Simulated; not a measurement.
# C₄H₉Br: a spread of methods and bases

How do the results and run time of C₄H₉Br respond when the settings are drawn wide?

Computed with an electronic-structure code, Gaussian basis. Level: the settings change from run to run.

## 1. The relaxed structure

The structure was relaxed beforehand with PBE0-D4 in a triple-zeta def2 set.

SMILES `CC(C)(C)Br`, 14 atoms, charge 0, spin multiplicity 1.

Atoms are counted from 1 here; the program's logs count them from 0.

Bond lengths: C1–C2 1.514 Å, C1–H6 1.091 Å, C1–H7 1.091 Å, C1–H8 1.095 Å, C2–C3 1.514 Å, C2–C4 1.514 Å, C2–Br5 1.991 Å, C3–H9 1.091 Å, C3–H10 1.091 Å, C3–H11 1.095 Å, C4–H12 1.095 Å, C4–H13 1.091 Å, C4–H14 1.091 Å. Angles: C2–C1–H6 111.3°, C2–C1–H7 111.3°, C2–C1–H8 109.0°, H6–C1–H7 108.6°, H6–C1–H8 108.3°, H7–C1–H8 108.3°, C1–C2–C3 111.8°, C1–C2–C4 111.8°, C1–C2–Br5 107.1°, C3–C2–C4 111.8°, C3–C2–Br5 107.1°, C4–C2–Br5 107.1°, C2–C3–H9 111.3°, C2–C3–H10 111.3°, C2–C3–H11 109.0°, H9–C3–H10 108.6°, H9–C3–H11 108.3°, H10–C3–H11 108.3° and more.

## 2. PBE0-DH/6-31G*

This run has a grid of angular degree 11.

in.yaml reads:

```yaml
crystal:
  periodic: [false, false, false]
  atoms:
    - {symbol: C, position_ang: [-1.357643, 0.480435, 0.196991]}
    - {symbol: C, position_ang: [0.101860, 0.262548, -0.142584]}
    - {symbol: C, position_ang: [0.946519, 0.079108, 1.100744]}
    - {symbol: C, position_ang: [0.286703, -0.878717, -1.120491]}
    - {symbol: Br, position_ang: [0.744422, 1.916021, -1.046465]}
    - {symbol: H, position_ang: [-1.485446, 1.330932, 0.867739]}
    - {symbol: H, position_ang: [-1.951483, 0.654273, -0.701182]}
    - {symbol: H, position_ang: [-1.744210, -0.413878, 0.697525]}
    - {symbol: H, position_ang: [0.840472, 0.925816, 1.780028]}
    - {symbol: H, position_ang: [2.001757, -0.034306, 0.849369]}
    - {symbol: H, position_ang: [0.618196, -0.825344, 1.624141]}
    - {symbol: H, position_ang: [-0.058241, -1.807456, -0.653339]}
    - {symbol: H, position_ang: [1.335784, -1.000994, -1.392634]}
    - {symbol: H, position_ang: [-0.291691, -0.717640, -2.031044]}
basis:
  gaussian: {orbitals: "6-31G*", final_grid: {core_spheres: 5, valence_spheres: 4, degree: 11}}
hamiltonian: {xc: {name: PBE0-DH}}
output: {forces: true}
```

Run with:

```bash
$ dft run in.yaml --threads 2 --pin off --events-out ev --progress --plain --max-ram 32768MiB --backend cpu
```

What it wrote, shortened:

```text
Functional definition: PBE0-DH
  name "PBE0-DH"
  cite "Brémond & Adamo, J. Chem. Phys. 135, 024106 (2011) doi:10.1063/1.3604569"
  cite "Perdew, Burke & Ernzerhof, Phys. Rev. Lett. 77, 3865 (1996) doi:10.1103/PhysRevLett.77.3865"
[...]
1196 factors; integrals over basis functions are off by at most 7.7e-4 eV
[...]
mean field -74314.28662847 eV, -2730.9996615636 hartree, gradient 7.5e-6 eV, S^2 0.000000; 0 other end points of the search recorded, 0 dependent functions left out
13 core orbitals not correlated: weight in the atoms' cores, before any rotation towards them, 1.000 or more for the frozen orbitals, at most 0.000 for the correlated occupied ones
reference -74314.28666282 eV, -2730.9996628259 hartree; 21, 21 occupied and 79, 79 virtual orbitals, 1196 factors
second order -26.31892703 eV of doubles, -0.00000000 eV of singles
[...]
Total energy: -74317.57652870 eV, -2731.1205631670 hartree
Atom 0 at    -1.357643     0.480435     0.196991 Å, force     0.113515     0.001729    -0.034451 eV/Å
Atom 1 at     0.101860     0.262548    -0.142584 Å, force     0.063948     0.105316    -0.064466 eV/Å
Atom 2 at     0.946519     0.079108     1.100744 Å, force     0.009812    -0.036484    -0.038426 eV/Å
Atom 3 at     0.286703    -0.878717    -1.120491 Å, force     0.033823    -0.001986     0.041888 eV/Å
Atom 4 at     0.744422     1.916021    -1.046465 Å, force     0.014394    -0.072964     0.027176 eV/Å
Atom 5 at    -1.485446     1.330932     0.867739 Å, force    -0.075053    -0.018020     0.044231 eV/Å
Atom 6 at    -1.951483     0.654273    -0.701182 Å, force    -0.081722    -0.027534     0.022024 eV/Å
Atom 7 at    -1.744210    -0.413878     0.697525 Å, force     0.043594     0.016420    -0.020033 eV/Å
Atom 8 at     0.840472     0.925816     1.780028 Å, force    -0.011107    -0.012352    -0.041733 eV/Å
Atom 9 at     2.001757    -0.034306     0.849369 Å, force    -0.025844     0.023981     0.044328 eV/Å
Atom 10 at     0.618196    -0.825344     1.624141 Å, force    -0.025961     0.002485     0.002287 eV/Å
Atom 11 at    -0.058241    -1.807456    -0.653339 Å, force    -0.023994     0.005403     0.009089 eV/Å
Atom 12 at     1.335784    -1.000994    -1.392634 Å, force    -0.047815    -0.007783    -0.029298 eV/Å
Atom 13 at    -0.291691    -0.717640    -2.031044 Å, force     0.012410     0.021789     0.037383 eV/Å
Dipole moment:    -0.170308    -0.438227     0.239562 e Å
```

Run time: 4.5 s. Hardware: 2 threads of AMD EPYC 7R13, shared host.

Largest force 0.139 eV/Å, dipole 2.53 D.

## 3. SPW92/def2-SVPD

This run has charge +1, multiplicity 2, coordinates scaled by 1.05.

in.yaml reads:

```yaml
crystal:
  periodic: [false, false, false]
  atoms:
    - {symbol: C, position_ang: [-1.425525, 0.504457, 0.206841]}
    - {symbol: C, position_ang: [0.106953, 0.275676, -0.149713]}
    - {symbol: C, position_ang: [0.993845, 0.083064, 1.155781]}
    - {symbol: C, position_ang: [0.301038, -0.922653, -1.176516]}
    - {symbol: Br, position_ang: [0.781643, 2.011822, -1.098788]}
    - {symbol: H, position_ang: [-1.559718, 1.397479, 0.911126]}
    - {symbol: H, position_ang: [-2.049057, 0.686987, -0.736241]}
    - {symbol: H, position_ang: [-1.831420, -0.434572, 0.732402]}
    - {symbol: H, position_ang: [0.882496, 0.972107, 1.869030]}
    - {symbol: H, position_ang: [2.101845, -0.036022, 0.891838]}
    - {symbol: H, position_ang: [0.649105, -0.866611, 1.705348]}
    - {symbol: H, position_ang: [-0.061153, -1.897829, -0.686006]}
    - {symbol: H, position_ang: [1.402573, -1.051044, -1.462266]}
    - {symbol: H, position_ang: [-0.306275, -0.753522, -2.132596]}
basis:
  gaussian: {orbitals: def2-SVPD}
total_charge: 1
magnetization: {spin_polarized: true, initial_magnetization: 1}
hamiltonian: {xc: {name: SPW92}}
```

The command is unchanged.

What it wrote, shortened:

```text
Functional definition: SPW92
  name "SPW92"
  cite "Dirac, Proc. Camb. Phil. Soc. 26, 376 (1930) doi:10.1017/S0305004100016108"
  cite "Slater, Phys. Rev. 81, 385 (1951) doi:10.1103/PhysRev.81.385"
  cite "Perdew & Wang, Phys. Rev. B 45, 13244 (1992) doi:10.1103/PhysRevB.45.13244"
[...]
1691 factors; their error is unknown
[...]
mean field -74182.18915380 eV, -2726.1451689084 hartree, gradient 1.5e-6 eV, S^2 0.750840; 10 other end points of the search recorded, 0 dependent functions left out
reference -74182.18920988 eV, -2726.1451709695 hartree; 34, 33 occupied and 159, 160 virtual orbitals, 1691 factors
Total energy: -74182.18920988 eV, -2726.1451709695 hartree
```

It took 25 s on 2 threads of AMD EPYC 7R13, shared host; peak memory 0.72 GiB.

⟨S²⟩ 0.751.

## 4. B97/cc-pVTZ

This run has atoms shaken by 0.08 Å, finite nuclei, relativity set to scalar, the search for lower states set to light.

in.yaml reads:

```yaml
crystal:
  periodic: [false, false, false]
  atoms:
    - {symbol: C, position_ang: [-1.463696, 0.630524, 0.192485]}
    - {symbol: C, position_ang: [0.159630, 0.307153, -0.188179]}
    - {symbol: C, position_ang: [0.967038, 0.104535, 1.193189]}
    - {symbol: C, position_ang: [0.174365, -0.843946, -1.131754]}
    - {symbol: Br, position_ang: [0.705233, 1.852162, -1.125668]}
    - {symbol: H, position_ang: [-1.542214, 1.411071, 0.848252]}
    - {symbol: H, position_ang: [-2.036698, 0.602653, -0.714613]}
    - {symbol: H, position_ang: [-1.766963, -0.301597, 0.813813]}
    - {symbol: H, position_ang: [0.900764, 0.961182, 1.876888]}
    - {symbol: H, position_ang: [2.140207, 0.029886, 0.916820]}
    - {symbol: H, position_ang: [0.627426, -0.943305, 1.601215]}
    - {symbol: H, position_ang: [0.009879, -1.689624, -0.530115]}
    - {symbol: H, position_ang: [1.281502, -0.978917, -1.435628]}
    - {symbol: H, position_ang: [-0.134586, -0.828696, -2.039411]}
basis:
  gaussian: {orbitals: cc-pVTZ, nuclear_model: gaussian}
hamiltonian: {xc: {name: B97}, pseudopotentials: {relativity: scalar}}
scf: {lower_state_search: light}
output: {forces: true}
```

Run with:

```bash
$ dft run in.yaml --threads 2 --pin off --events-out ev --progress --plain --max-ram 32768MiB --backend cuda --devices 0, --max-vram 18GiB
```

What it wrote, shortened:

```text
Functional definition: B97
  name "B97"
  cite "Becke, J. Chem. Phys. 107, 8554 (1997) doi:10.1063/1.475007"
[...]
      + integral(e_c_pw_opposite_spin*poly(b97_u_opposite, cos0, cos1, cos2))
1600 factors; their error is unknown
[...]
mean field -75011.07864287 eV, -2756.6062957902 hartree, gradient 2.8e-5 eV, S^2 0.000000; 0 other end points of the search recorded, 0 dependent functions left out
[...]
reference -75011.07866877 eV, -2756.6062967421 hartree; 34, 34 occupied and 255, 255 virtual orbitals, 1600 factors
Total energy: -75011.07866877 eV, -2756.6062967421 hartree
Relativity: scalar
Atom 0 at    -1.463696     0.630524     0.192485 Å, force     2.637628    -5.001119    -0.041134 eV/Å
Atom 1 at     0.159630     0.307153    -0.188179 Å, force    -3.223095     1.049904     2.219451 eV/Å
[...]
Atom 4 at     0.705233     1.852162    -1.125668 Å, force     0.736106     1.218566    -0.475326 eV/Å
Atom 5 at    -1.542214     1.411071     0.848252 Å, force    -0.343961     2.424734     1.105523 eV/Å
Atom 6 at    -2.036698     0.602653    -0.714613 Å, force    -0.335120     0.555969    -0.292921 eV/Å
Atom 7 at    -1.766963    -0.301597     0.813813 Å, force     0.225774     1.243941    -0.961898 eV/Å
Atom 8 at     0.900764     0.961182     1.876888 Å, force    -0.455270    -0.470174    -0.117290 eV/Å
Atom 9 at     2.140207     0.029886     0.916820 Å, force    -2.564222    -0.024947     0.637094 eV/Å
Atom 10 at     0.627426    -0.943305     1.601215 Å, force     0.662528     2.166283    -0.277073 eV/Å
Atom 11 at     0.009879    -1.689624    -0.530115 Å, force    -0.891853    -1.602867     0.201499 eV/Å
Atom 12 at     1.281502    -0.978917    -1.435628 Å, force    -0.885729     0.021746     0.738930 eV/Å
Atom 13 at    -0.134586    -0.828696    -2.039411 Å, force    -3.569418     0.570513    -5.454602 eV/Å
Dipole moment:    -0.109547    -0.337249     0.188358 e Å
```

Wall time 8 s (1 × H100 (card shared with other runs) with 2 threads of AMD EPYC 7R13, shared host); peak host memory 0.93 GiB.

Largest force 8.075 eV/Å, dipole 1.93 D.

## 5. BLYP/STO-3G

Options: a point charge of 0.50 e beside it.

in.yaml reads:

```yaml
crystal:
  periodic: [false, false, false]
  atoms:
    - {symbol: C, position_ang: [-1.357643, 0.480435, 0.196991]}
    - {symbol: C, position_ang: [0.101860, 0.262548, -0.142584]}
    - {symbol: C, position_ang: [0.946519, 0.079108, 1.100744]}
    - {symbol: C, position_ang: [0.286703, -0.878717, -1.120491]}
    - {symbol: Br, position_ang: [0.744422, 1.916021, -1.046465]}
    - {symbol: H, position_ang: [-1.485446, 1.330932, 0.867739]}
    - {symbol: H, position_ang: [-1.951483, 0.654273, -0.701182]}
    - {symbol: H, position_ang: [-1.744210, -0.413878, 0.697525]}
    - {symbol: H, position_ang: [0.840472, 0.925816, 1.780028]}
    - {symbol: H, position_ang: [2.001757, -0.034306, 0.849369]}
    - {symbol: H, position_ang: [0.618196, -0.825344, 1.624141]}
    - {symbol: H, position_ang: [-0.058241, -1.807456, -0.653339]}
    - {symbol: H, position_ang: [1.335784, -1.000994, -1.392634]}
    - {symbol: H, position_ang: [-0.291691, -0.717640, -2.031044]}
basis:
  gaussian: {orbitals: STO-3G, point_charges: [{charge: 0.50, position_ang: [4.912, 0.782, -0.601]}]}
hamiltonian: {xc: {name: BLYP}}
output: {forces: true}
```

Run with:

```bash
$ dft run in.yaml --threads 2 --pin off --events-out ev --progress --plain --max-ram 32768MiB --backend cpu
```

What it wrote, shortened:

```text
Functional definition: BLYP
  name "BLYP"
  cite "Becke, Phys. Rev. A 38, 3098 (1988) doi:10.1103/PhysRevA.38.3098"
  cite "Lee, Yang & Parr, Phys. Rev. B 37, 785 (1988) doi:10.1103/PhysRevB.37.785"
[...]
593 factors; integrals over basis functions are off by at most 2.9e-5 eV
[...]
mean field -73517.63350467 eV, -2701.7231992548 hartree, gradient 3.1e-6 eV, S^2 0.000000; 0 other end points of the search recorded, 0 dependent functions left out
[...]
reference -73517.63377366 eV, -2701.7232091399 hartree; 34, 34 occupied and 13, 13 virtual orbitals, 593 factors
Total energy: -73517.63377366 eV, -2701.7232091399 hartree
Atom 0 at    -1.357643     0.480435     0.196991 Å, force    -1.214661    -0.146326     0.440851 eV/Å
Atom 1 at     0.101860     0.262548    -0.142584 Å, force     0.569832     1.694666    -0.941149 eV/Å
[...]
Atom 4 at     0.744422     1.916021    -1.046465 Å, force     0.284588     0.531847    -0.291612 eV/Å
Atom 5 at    -1.485446     1.330932     0.867739 Å, force    -0.095413     0.520940     0.422619 eV/Å
Atom 6 at    -1.951483     0.654273    -0.701182 Å, force    -0.374458     0.099396    -0.549527 eV/Å
Atom 7 at    -1.744210    -0.413878     0.697525 Å, force    -0.333040    -0.442723     0.288406 eV/Å
Atom 8 at     0.840472     0.925816     1.780028 Å, force    -0.063565     0.514758     0.449975 eV/Å
Atom 9 at     2.001757    -0.034306     0.849369 Å, force     0.658744    -0.109437    -0.118629 eV/Å
Atom 10 at     0.618196    -0.825344     1.624141 Å, force    -0.074609    -0.480617     0.388666 eV/Å
Atom 11 at    -0.058241    -1.807456    -0.653339 Å, force    -0.158694    -0.586000     0.143968 eV/Å
Atom 12 at     1.335784    -1.000994    -1.392634 Å, force     0.644187    -0.121501    -0.191342 eV/Å
Atom 13 at    -0.291691    -0.717640    -2.031044 Å, force    -0.356896     0.078838    -0.565604 eV/Å
Dipole moment:    -0.185113    -0.308289     0.173821 e Å
```

Run time: 1.2 s. Hardware: 2 threads of AMD EPYC 7R13, shared host.

Largest force 2.020 eV/Å, dipole 1.92 D.

(Part 1 of 2 ends here.)
